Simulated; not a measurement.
## MoPd under changes of volume

One of the cells (15.492 Å³/atom); the others are scaled copies at fixed shape and fractional positions:

```
CELL_PARAMETERS angstrom
1.38767 0.80117 4.64477
-1.38767 0.80117 4.64477
0.00000 -1.60234 4.64477
ATOMIC_POSITIONS crystal
Pd 0.50000 0.50000 0.50000
Mo 0.00000 0.00000 0.00000
```

The cell comes from a database or a generator and needn't be the stable form of this composition.

```yaml
Program: an electronic-structure code
Functional: HSE06
Potentials_or_basis: built-in PAW
Cutoff: "420 eV (not typed: the program's choice for these potentials)"
k_mesh: 6 × 6 × 6
Occupations: fermi-dirac, width 0.05 eV
Spin: no spin polarisation
```

```tsv
volume (Å³/atom)	energy over the lowest point (meV/atom)	pressure (GPa)
14.562	4.86	5.3
14.872	0.00	-0.1
15.182	5.09	-4.9
15.492	18.98	-9.2
15.801	40.63	-13.0
16.111	?	?
16.421	103.77	-19.3
```

Question: What does the run at 16.111 Å³/atom give?

Answer: Energy over the lowest point 69.16 meV/atom; pressure -16.3 GPa.

Worked out: A Birch-Murnaghan fit of order 3 (a polynomial in V^(-2/3)) to the other rows has its minimum at 14.86 Å³/atom with B0 = V·E''(V) = 248 GPa and B' = 4.9 at fixed shape and positions, which overstates the stiffness. It gives 69.16 meV/atom at 16.111 Å³/atom, against the run's 69.16, and -dE/dV = -16.4 GPa, against -16.3.

Energies are extrapolated to zero smearing.

Caveats: all runs use coarse meshes; the PAW data sets come from PBE, with cores solved anew for the run's functional, which leaves a small shift of forces and pressure; the thresholds are loose for stress.

Run times: 7 timed runs behind this (HSE06 single point; inputs of 2 atoms) took 12 to 16 s of wall time each (median 13 s), on one NVIDIA H100 GPU, with 2 threads of AMD EPYC 7R13 (Zen 3). The hosts were shared, so the times are rough. The program was a development build.
